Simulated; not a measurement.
# Se: stress in a strained cell

Aim: deform Se (zz strain of -1 %) and compute stress, forces and field gradients with LAPW, PAW and all-electron datasets made for the crystal.

Program: an electronic-structure code. Level of theory: DFT PBEsol, scalar-relativistic. These are calculated values, not measurements.

### Step 1. The starting structure

Symmetry: P3_121, No. 152, trigonal system. Conventional cell: a = 4.366 Å, b = 4.366 Å, c = 4.954 Å, α = 90.00°, β = 90.00°, γ = 120.00°. Around Se (site symmetry 2) lie 2 Se at 2.37 Å.

Coordinates:

```cif
data_structure
_symmetry_space_group_name_H-M 'P3_121'
_symmetry_Int_Tables_number 152
_cell_length_a 4.3662
_cell_length_b 4.3662
_cell_length_c 4.9536
_cell_angle_alpha 90.000
_cell_angle_beta 90.000
_cell_angle_gamma 120.000
_cell_volume 81.78
loop_
_atom_site_label
_atom_site_type_symbol
_atom_site_symmetry_multiplicity
_atom_site_Wyckoff_symbol
_atom_site_fract_x
_atom_site_fract_y
_atom_site_fract_z
_atom_site_occupancy
Se1 Se 3 a 0.22540 0.00000 0.33333 1
```

The file gives the conventional cell by its symmetry; the runs use the cell typed in the input.

Atoms are numbered in the order of the input: Se1, Se2, Se3.

### Step 2. After the deformation

Space group P3_121 before, P3_121 after.

### Step 3. LAPW, all electrons

The input, input.yaml:

```yaml
crystal:
  lattice:
    - [4.3661999489, 0.0, 0.0]
    - [-2.1830999745, 3.7812400738, 0.0]
    - [0.0, 0.0, 4.904064]
  atoms:
    - { symbol: Se, position: [0.2254, 0.0, 0.3333333333] }
    - { symbol: Se, position: [0.0, 0.2254, 0.6666666667] }
    - { symbol: Se, position: [0.7746, 0.7746, 0.0] }
kpoints:
  mp_grid: { grid: [6, 6, 5] }
  band_path:
    path:
      - [0.0, 0.0, 0.0]
      - [0.5, 0.0, 0.0]
      - [0.3333333333, 0.3333333333, 0.0]
      - [0.0, 0.0, 0.0]
      - [0.0, 0.0, 0.5]
      - [0.5, 0.0, 0.5]
      - [0.3333333333, 0.3333333333, 0.5]
      - [0.0, 0.0, 0.5]
      - [0.5, 0.0, 0.5]
    npoints: 5
scf:
  occupations: { method: fermi_dirac, width: 0.03 }
hamiltonian:
  xc: pbesol
  pseudopotentials: { kind: all_electron, lapw: { basis_error: 0.001 } }
output:
  forces: true
  stress: true
  eigenvalues: true
```

Launch:

```bash
$ dft run input.yaml --threads 1 --pin off --max-ram 6144MiB --backend cpu --events-out ev --progress --plain --runs-dir out
```

Log, shortened:

```text
LAPW: plane waves up to 9.308 Å⁻¹, error target 1.0e-3 eV per atom; small_component_spin mean_spin; Se in spheres of 1.181 Å, 24 of its electrons in bands, Dirac shells []
[...]
Pseudopotentials: kind: all_electron
Pseudopotential: Se, LAPW, valence charge 24, Koelling and Harmon's equation, gaussian nucleus
Functional definition: PBEsol
[...]
Crystal: 3 atoms, lattice volume = 80.964 Å³
Basis set: ecut = 330.1177162764432 eV, 1119 PW (Γ), exchange–correlation at level 2
Bands: 44, of which v1, the nominal top of the filled ones, is band 36 counted from 1 (35 counted from 0)
Symmetry: 6 space group operations
Space group: P3121 (ITA 152), of the structure as read, at distance tolerance 4.3e-5 Å
k-points: 27 of 180 (time reversal used)
[...]
SCF iter   1: F=—  HF=-198242.448274 eV  |F-HF|=—  |Δ(HF+E_count)|=         —  Δρ=2.06e-2  dr2=2.33e-1  ethr=3.26e-4  ⟨swp⟩=2.8  Hψ=7368  notcnv=0
[...]
the basis was enlarged: its passes take 349.9 KiB over the memory plan, 1 of 1 planned eigensolver slots
[...]
SCF iter   8: F=-198242.358657 eV  HF=-198242.358657 eV  |F-HF|=9.86e-8  |Δ(HF+E_count)|=   1.49e-6  Δρ=8.42e-6  dr2=8.18e-8  ethr=1.30e-9  ⟨swp⟩=3.0  Hψ=3452  notcnv=0
[...]
NSCF: frozen V_eff on 41 k-points
SCF converged after 8 iterations
Free energy (F): -198242.358657 eV
[...]
E sigma→0 (E₀):  -198242.358657 eV
Fermi energy:    7.991812 eV
[...]
--- Forces (eV/Å), atoms counted from 1 ---
  atom   1  Se     0.40199074     0.00000000     0.00000000
  atom   2  Se    -0.20099537     0.34813419     0.00000000
  atom   3  Se    -0.20099537    -0.34813419     0.00000000
[...]
--- Stress (GPa, compression-positive) ---
        0.257293       0.000000      -0.000000
        0.000000       0.257293       0.000000
       -0.000000       0.000000       2.415437
  P = ⅓ Tr σ = 0.9767 GPa (9.767 kbar)
--- Band table (eV; the first three rows and the last of 27) ---
[...]
```

Run time: 38 s. Hardware: 1 thread of Intel Xeon Platinum 8488C (Sapphire Rapids), shared host; peak memory 0.38 GiB.

This run gives: pressure 0.98 GPa; gap 1.05 eV, indirect from L to H; largest force 0.402 eV/Å.

### Step 4. Frozen-core PAW

The input, input.yaml:

```yaml
crystal:
  lattice:
    - [4.3661999489, 0.0, 0.0]
    - [-2.1830999745, 3.7812400738, 0.0]
    - [0.0, 0.0, 4.904064]
  atoms:
    - { symbol: Se, position: [0.2254, 0.0, 0.3333333333] }
    - { symbol: Se, position: [0.0, 0.2254, 0.6666666667] }
    - { symbol: Se, position: [0.7746, 0.7746, 0.0] }
kpoints:
  mp_grid: { grid: [6, 6, 5] }
scf:
  occupations: { method: fermi_dirac, width: 0.03 }
hamiltonian:
  xc: pbesol
  pseudopotentials: { kind: paw }
output:
  forces: true
  stress: true
  eigenvalues: true
  efg: { contact_densities: true }
```

Launch:

```bash
$ dft run input.yaml --threads 1 --pin off --max-ram 6144MiB --backend cpu --events-out ev --progress --plain --runs-dir out
```

Log:

```text
Engine: dft
Pseudopotentials: kind: paw
Pseudopotential: Se, paw, valence charge 16, recommended cutoff 420 eV (normal)
Functional definition: PBEsol
  exchange = pbesol_x
  correlation = pbesol_c
Crystal: 3 atoms, lattice volume = 80.964 Å³
Basis set: ecut = 420 eV, 1583 PW (Γ), exchange–correlation on 60×60×72 points (8 copies of the dense FFT grid, shifted against one another)
Bands: 29, of which v1, the nominal top of the filled ones, is band 24 counted from 1 (23 counted from 0)
Symmetry: 6 space group operations
Space group: P3121 (ITA 152), of the structure as read, at distance tolerance 4.3e-5 Å
k-points: 27 of 180 (time reversal used)
Non-local potential: Se, projectors of the file, l = 0: 2, l = 1: 2, l = 2: 3, l = 3: 1
PAW form: soft (Blöchl's): semilocal exchange-correlation on the pseudo side does not see the compensation charge
PAW frozen core: Se, regenerated for the run's functional, and the local potential with it (the file was generated under x = pbe(κ = 0.804, μ = 0.2195149727645171), c = pbe(β = 0.06672455060314922))
PAW one-centre angular grid: Se, 590 points (default); XC on 64 Gauss nodes
Initial density: superposition of atomic densities (neutral atoms: chi_scale 0, normalization atom), corrected by the library's trained network
Initial wavefunctions: pseudopotential atomic-orbital guess
Functional: x = pbesol(κ = 0.804, μ = 0.12345679012345678), c = pbesol(β = 0.046)
SCF iter   1: F=—  HF=-16272.540622 eV  |F-HF|=—  |Δ(HF+E_count)|=         —  Δρ=2.16e-3  dr2=2.62e-3  ethr=1.77e-3  ⟨swp⟩=6.1  Hψ=3382  notcnv=0
preconditioner: auto → Resta (q_TF=auto, 2.501 Å⁻¹)  ε∞=3.8  [insulator: Δε(μ)=1.207 eV  Ē_g=10.441 eV  σ=0.030 eV  W_gap=1.00  n_scr=20 (ndim 8)  ℏωp=17.5 eV  f_vac=0.092  D(μ)=0.00/eV (n_scr^D=0)  ε∞_Penn≈3.8]
SCF iter   2: F=—  HF=-16272.540410 eV  |F-HF|=—  |Δ(HF+E_count)|=   2.13e-4  Δρ=1.28e-3  dr2=9.62e-4  ethr=5.47e-6  ⟨swp⟩=3.0  Hψ=1736  notcnv=0  defer=25
SCF iter   3: F=—  HF=-16272.540869 eV  |F-HF|=—  |Δ(HF+E_count)|=   4.59e-4  Δρ=2.38e-4  dr2=6.21e-5  ethr=2.00e-6  ⟨swp⟩=2.0  Hψ=1111  notcnv=0  defer=25
SCF iter   4: F=—  HF=-16272.540933 eV  |F-HF|=—  |Δ(HF+E_count)|=   6.40e-5  Δρ=8.15e-5  dr2=7.96e-6  ethr=1.29e-7  ⟨swp⟩=2.0  Hψ=958  notcnv=0  defer=25
SCF iter   5: F=—  HF=-16272.540944 eV  |F-HF|=—  |Δ(HF+E_count)|=   1.11e-5  Δρ=1.72e-5  dr2=2.60e-7  ethr=1.66e-8  ⟨swp⟩=2.0  Hψ=1001  notcnv=0  defer=25
SCF iter   6: F=-16272.540944 eV  HF=-16272.540944 eV  |F-HF|=4.03e-9  |Δ(HF+E_count)|=   5.38e-7  Δρ=3.87e-6  dr2=9.22e-9  ethr=2.08e-10  ⟨swp⟩=7.2  Hψ=3395  notcnv=0
SCF 1 converged in 6 iterations: F = -16272.540944 eV  dr2 = 9.22e-9
SCF converged after 6 iterations
Free energy (F): -16272.540944 eV
Harris-Foulkes:  -16272.540944 eV  (|F-HF|=4.03e-9)
Internal energy: -16272.540944 eV  (E = F + TS)
E sigma→0 (E₀):  -16272.540944 eV
Fermi energy:    7.453641 eV
--- Per-component energies (eV) ---
  E_band       = -1227.527283
  E_kinetic    = 352.230774
  E_local      = -7728.942877  (includes V_loc(G=0)·N_el)
  E_nonlocal   = -1774.117545
  E_hartree    = 3782.870794
  E_xc         = -308.296601
  E_vxc        = -291.922853  (∫ρ·V_xc dr)
  E_paw        = -5605.426135  (= ΣΔE_a)
  E_vpaw       = 649.482989  (= ΣTr[D̂ρ^β])
  E_aug_tail   = -0.001829  (compensation charges beyond the density's cutoff)
  E_ewald      = -4993.882876
  E_core_change = 3.025351  (= ΣΔE_core)
  E_smearing   = -0.000000  (= −TS)
  E_closure    = -0.000000  (closes the sum)
  Σ components = -16272.540944   (vs F -16272.540944, Δ=0.00e0)
--- Forces (eV/Å), atoms counted from 1 ---
  atom   1  Se     0.40679936     0.00000000     0.00000000
  atom   2  Se    -0.20339968     0.35229858    -0.00000000
  atom   3  Se    -0.20339968    -0.35229858    -0.00000000
  max |Σ_I F_I| component: 1.11e-16 eV/Å
--- Stress (GPa, compression-positive) ---
        0.258759       0.000000      -0.000000
        0.000000       0.258759       0.000000
       -0.000000       0.000000       2.423606
  P = ⅓ Tr σ = 0.9804 GPa (9.804 kbar)
--- PAW observables at the nuclei: V_zz in 10²¹ V/m², potentials from the cell's mean, atoms counted from 1 ---
  atom   1  Se V_zz =   -50.670846   η = 0.3371   by run symmetry: allowed
            electrostatic potential = -4707.595283 V   contact ρ = 262420.370003 e/Å³
  atom   2  Se V_zz =   -50.670846   η = 0.3371   by run symmetry: allowed
            electrostatic potential = -4707.595283 V   contact ρ = 262420.370003 e/Å³
  atom   3  Se V_zz =   -50.670846   η = 0.3371   by run symmetry: allowed
            electrostatic potential = -4707.595283 V   contact ρ = 262420.370003 e/Å³
--- Band table (eV; the first three rows and the last of 27) ---
  k-point 0: bands = ["-41.4017", "-41.4017", "-41.3620", "-41.3558", "-41.3558", "-41.3053", "-41.1845", "-41.1795", "-41.1795", "-41.1347", "-41.1347", "-41.1313", "-41.1074", "-41.0796", "-41.0796", "-9.0546", "-4.8373", "-4.8373", "3.0150", "3.0150", "3.0437", "4.7981", "4.7981", "6.4976", "8.8121", "8.8121", "9.0188", "12.9104", "13.2686"]
  k-point 1: bands = ["-41.4143", "-41.3866", "-41.3629", "-41.3599", "-41.3490", "-41.3103", "-41.1843", "-41.1815", "-41.1776", "-41.1360", "-41.1334", "-41.1314", "-41.1050", "-41.0849", "-41.0761", "-8.8601", "-6.1787", "-3.5536", "2.5468", "3.1520", "3.2890", "4.8374", "5.1755", "6.1913", "8.4539", "8.5349", "8.6645", "13.6765", "13.8141"]
  k-point 2: bands = ["-41.4212", "-41.3738", "-41.3663", "-41.3619", "-41.3378", "-41.3230", "-41.1838", "-41.1829", "-41.1764", "-41.1368", "-41.1324", "-41.1318", "-41.0990", "-41.0917", "-41.0745", "-8.2869", "-7.3699", "-2.6779", "2.0713", "3.3782", "3.4493", "5.0935", "5.5614", "5.7069", "8.0319", "8.1679", "8.2379", "13.1733", "13.8121"]
  k-point 26: bands = ["-41.4211", "-41.3734", "-41.3661", "-41.3619", "-41.3379", "-41.3230", "-41.1840", "-41.1830", "-41.1762", "-41.1372", "-41.1323", "-41.1315", "-41.1003", "-41.0924", "-41.0729", "-7.8124", "-7.0274", "-3.8077", "1.1701", "1.5853", "2.2409", "5.5606", "6.3253", "6.7657", "8.3298", "9.6437", "9.7980", "13.3496", "14.7308"]
```

Wall time 5.8 s (1 thread of Intel Xeon Platinum 8488C (Sapphire Rapids), shared host); peak memory 0.39 GiB.

Read from it: pressure 0.98 GPa; gap on the k mesh 1.21 eV; largest force 0.407 eV/Å; Vzz Se1 -50.7 (η = 0.34) (10²¹ V/m²).

### Step 5. All-electron PAW on datasets made for the crystal

input.yaml: that of step 4 with these lines changed.

```diff
@@ -15,3 +15,3 @@
   xc: pbesol
-  pseudopotentials: { kind: paw }
+  pseudopotentials: { kind: all_electron, datasets: crystal }
 output:
```

Launch:

```bash
$ dft run input.yaml --threads 1 --pin off --max-ram 6144MiB --backend cpu --events-out ev --progress --plain --runs-dir out
```

Log:

```text
hamiltonian.pseudopotentials.datasets: crystal makes datasets for this crystal and solves the spheres of its atoms anew in each pass: cutoff 200.0 eV, the density's 1000.0 eV; for an error of 0.50 meV an atom under PBE, 1.5 meV for the cell; an energy difference from a run of another recipe may be off by several times the error for the cell, under r2SCAN by more, where some 0.1 meV an atom stays at smaller errors; Se in spheres of 1.180 Å, 6 of its electrons in bands, 10 on its site; only band paths and densities of states list, in semicore columns, the levels of the semicore shells that are solved separately: 3d of Se
Engine: dft
Pseudopotentials: kind: all_electron
Pseudopotential: Se, paw, valence charge 16, recommended cutoff 200 eV (normal), Koelling and Harmon's equation, gaussian nucleus
Functional definition: PBEsol
  exchange = pbesol_x
  correlation = pbesol_c
Crystal: 3 atoms, lattice volume = 80.964 Å³
Basis set: ecut = 200 eV, 539 PW (Γ), exchange–correlation on 48×48×54 points (8 copies of the dense FFT grid, shifted against one another)
Bands: 13, of which v1, the nominal top of the filled ones, is band 9 counted from 1 (8 counted from 0)
Symmetry: 6 space group operations
Space group: P3121 (ITA 152), of the structure as read, at distance tolerance 4.3e-5 Å
k-points: 27 of 180 (time reversal used)
Non-local potential: Se, projectors of the file, l = 0: 1, l = 1: 2
PAW form: soft (Blöchl's): semilocal exchange-correlation on the pseudo side does not see the compensation charge
PAW one-centre angular grid: Se, 110 points (default); XC on its mesh's 1853 points in the sphere
Initial density: superposition of atomic densities (neutral atoms: chi_scale 0, normalization atom)
Initial wavefunctions: pseudopotential atomic-orbital guess
Functional: x = pbesol(κ = 0.804, μ = 0.12345679012345678), c = pbesol(β = 0.046)
iter 1 solved again at ethr=1.93e-3 eV; its pass at ethr=1.00e-1 eV (dr2=3.48e-1 eV) is discarded
SCF iter   1: F=—  HF=-198242.440505 eV  |F-HF|=—  |Δ(HF+E_count)|=         —  Δρ=2.71e-2  dr2=3.62e-1  ethr=1.93e-3  ⟨swp⟩=4.9  Hψ=2148  notcnv=0
preconditioner: auto → Resta (q_TF=auto, 2.124 Å⁻¹)  ε∞=4.2  [insulator: Δε(μ)=1.326 eV  Ē_g=9.714 eV  σ=0.030 eV  W_gap=1.00  n_scr=20 (ndim 8)  ℏωp=17.5 eV  f_vac=0.000  D(μ)=0.00/eV (n_scr^D=0)  ε∞_Penn≈4.2]
SCF iter   2: F=—  HF=-198242.377010 eV  |F-HF|=—  |Δ(HF+E_count)|=   6.35e-2  Δρ=1.41e-2  dr2=1.02e-1  ethr=1.93e-3  ⟨swp⟩=2.1  Hψ=704  notcnv=0  defer=1
iter 3 solved again at ethr=6.69e-6 eV; its pass at ethr=5.68e-4 eV (dr2=1.20e-3 eV) is discarded
SCF iter   3: F=—  HF=-198242.359210 eV  |F-HF|=—  |Δ(HF+E_count)|=   1.78e-2  Δρ=1.37e-3  dr2=1.23e-3  ethr=6.69e-6  ⟨swp⟩=3.5  Hψ=1876  notcnv=0  defer=7
SCF iter   4: F=—  HF=-198242.359561 eV  |F-HF|=—  |Δ(HF+E_count)|=   3.51e-4  Δρ=5.71e-4  dr2=2.39e-4  ethr=6.69e-6  ⟨swp⟩=2.1  Hψ=613  notcnv=0  defer=2
SCF iter   5: F=—  HF=-198242.359717 eV  |F-HF|=—  |Δ(HF+E_count)|=   1.56e-4  Δρ=7.26e-5  dr2=5.95e-6  ethr=1.33e-6  ⟨swp⟩=2.3  Hψ=608  notcnv=0  defer=1
SCF iter   6: F=—  HF=-198242.359725 eV  |F-HF|=—  |Δ(HF+E_count)|=   8.10e-6  Δρ=1.78e-5  dr2=2.73e-7  ethr=3.31e-8  ⟨swp⟩=3.0  Hψ=747  notcnv=0  defer=1
SCF iter   7: F=-198242.359726 eV  HF=-198242.359726 eV  |F-HF|=1.05e-8  |Δ(HF+E_count)|=   3.97e-7  Δρ=3.16e-6  dr2=1.01e-8  ethr=1.52e-9  ⟨swp⟩=3.0  Hψ=748  notcnv=0  defer=1
SCF 1 converged in 7 iterations: F = -198242.359712 eV  dr2 = 1.01e-8
  Residual-converged pass: ⟨swp⟩=3.3  Hψ=787  notcnv=0  max |occ|·‖R‖ = 6.4e-6 eV (tolerance 6.5e-6 eV)  dr2=1.01e-8  dr2_onsite=7.95e-9  max |Δocc| = 2.2e-13
SCF converged after 7 iterations
Free energy (F): -198242.359712 eV
Harris-Foulkes:  -198242.359712 eV  (|F-HF|=1.05e-8)
Internal energy: -198242.359712 eV  (E = F + TS)
E sigma→0 (E₀):  -198242.359712 eV
Past the cutoff: the bands carry plane waves up to 1.75 times it, of which those up to 1.5 times it add -0.000402 eV an atom, each by itself; the spheres take 0.000120 eV an atom off the energy for waves past 1.75 times it
By the cutoff:   a pressure is off by up to 0.005 GPa (1.2 times the spheres' own share and the shells' term, over an atom's volume, and 0.004 GPa: a bound that held against runs at twice the plane waves)
Past the cutoffs: a stress includes 0.0008 GPa for waves and charges beyond them, in addition to the slope of what the spheres take
In the spheres:  the bands' charges fall short by 1.1e-7 e at most (sound up to 1e-3), those of shells solved beside the bands by 3.7e-8 e (sound up to 5e-4)
Fermi energy:    7.991936 eV
--- Per-component energies (eV) ---
  The terms above E_closure are by the made datasets' own strengths, without shells solved beside the bands.
--- Forces (eV/Å), atoms counted from 1 ---
  atom   1  Se     0.40262348     0.00000000     0.00000000
  atom   2  Se    -0.20131174     0.34868216    -0.00000000
  atom   3  Se    -0.20131174    -0.34868216     0.00000000
  max |Σ_I F_I| component: 1.39e-16 eV/Å
--- Stress (GPa, compression-positive) ---
        0.253715       0.000000      -0.000000
        0.000000       0.253715       0.000000
       -0.000000       0.000000       2.412237
  P = ⅓ Tr σ = 0.9732 GPa (9.732 kbar)
  It holds what live shells' own plane waves past their cutoff add
--- PAW observables at the nuclei: V_zz in 10²¹ V/m², potentials from the cell's mean, atoms counted from 1 ---
  atom   1  Se V_zz =   -51.107742   η = 0.3385   by run symmetry: allowed
            electrostatic potential = -4705.951821 V   contact ρ = 262488.315249 e/Å³
  atom   2  Se V_zz =   -51.107742   η = 0.3385   by run symmetry: allowed
            electrostatic potential = -4705.951821 V   contact ρ = 262488.315249 e/Å³
  atom   3  Se V_zz =   -51.107742   η = 0.3385   by run symmetry: allowed
            electrostatic potential = -4705.951821 V   contact ρ = 262488.315249 e/Å³
--- Band table (eV; the first three rows and the last of 27) ---
  k-point 0: bands = ["-8.5131", "-4.2979", "-4.2979", "3.5542", "3.5542", "3.5829", "5.3336", "5.3336", "7.0322", "9.3556", "9.3556"]
  k-point 1: bands = ["-8.3186", "-5.6384", "-3.0154", "3.0876", "3.6911", "3.8272", "5.3729", "5.7111", "6.7262", "8.9968", "9.0774"]
  k-point 2: bands = ["-7.7457", "-6.8290", "-2.1410", "2.6137", "3.9168", "3.9874", "5.6291", "6.0969", "6.2423", "8.5732", "8.7081"]
  k-point 26: bands = ["-7.2706", "-6.4863", "-3.2716", "1.7115", "2.1231", "2.7780", "6.0982", "6.8608", "7.3007", "8.8741", "10.1851"]
```

Wall time 5.7 s (1 thread of Intel Xeon Platinum 8488C (Sapphire Rapids), shared host); peak memory 0.45 GiB.

In short: pressure 0.97 GPa; gap on the k mesh 1.22 eV; largest force 0.403 eV/Å; Vzz Se1 -51.1 (η = 0.34) (10²¹ V/m²).

### Step 6. Side by side

Stress (GPa, compression positive):

```
          method    xx    yy    zz    yz    xz    xy
            LAPW  0.26  0.26  2.42  0.00  0.00  0.00
             PAW  0.26  0.26  2.42  0.00  0.00  0.00
crystal datasets  0.25  0.25  2.41  0.00  0.00  0.00
```

Forces (eV/Å):

```
atom  LAPW x  LAPW y  LAPW z   PAW x   PAW y  PAW z  crystal datasets x  crystal datasets y  crystal datasets z
 Se1   0.402   0.000   0.000   0.407   0.000  0.000               0.403               0.000               0.000
 Se2  -0.201   0.348   0.000  -0.203   0.352  0.000              -0.201               0.349               0.000
 Se3  -0.201  -0.348   0.000  -0.203  -0.352  0.000              -0.201              -0.349               0.000
```

| method | pressure (GPa) | gap on the k mesh (eV) | largest force (eV/Å) | Vzz Se1 (10²¹ V/m²) | SCF cycles, all passes |
| --- | --- | --- | --- | --- | --- |
| LAPW | 0.98 | 1.22 | 0.402 | – | 8 |
| PAW | 0.98 | 1.21 | 0.407 | -50.67 | 6 |
| crystal datasets | 0.97 | 1.22 | 0.403 | -51.11 | 7 |

### Step 7. Results

```
                                 quantity                                           value
                                 pressure  LAPW 0.98, PAW 0.98, crystal datasets 0.97 GPa
largest shear or deviatoric stress (LAPW)                                        1.44 GPa
```

**Reading.** The largest part of the stress beyond the pressure is 1.44 GPa in size, in the zz component; the atoms are carried along and not relaxed. No run of the undeformed cell stands beside it, so the pressure holds what the given cell had before the change. PAW: stress within 0.01 GPa of LAPW, forces within 5 meV/Å. Crystal datasets: stress within 0.01 GPa of LAPW, forces within 1 meV/Å.
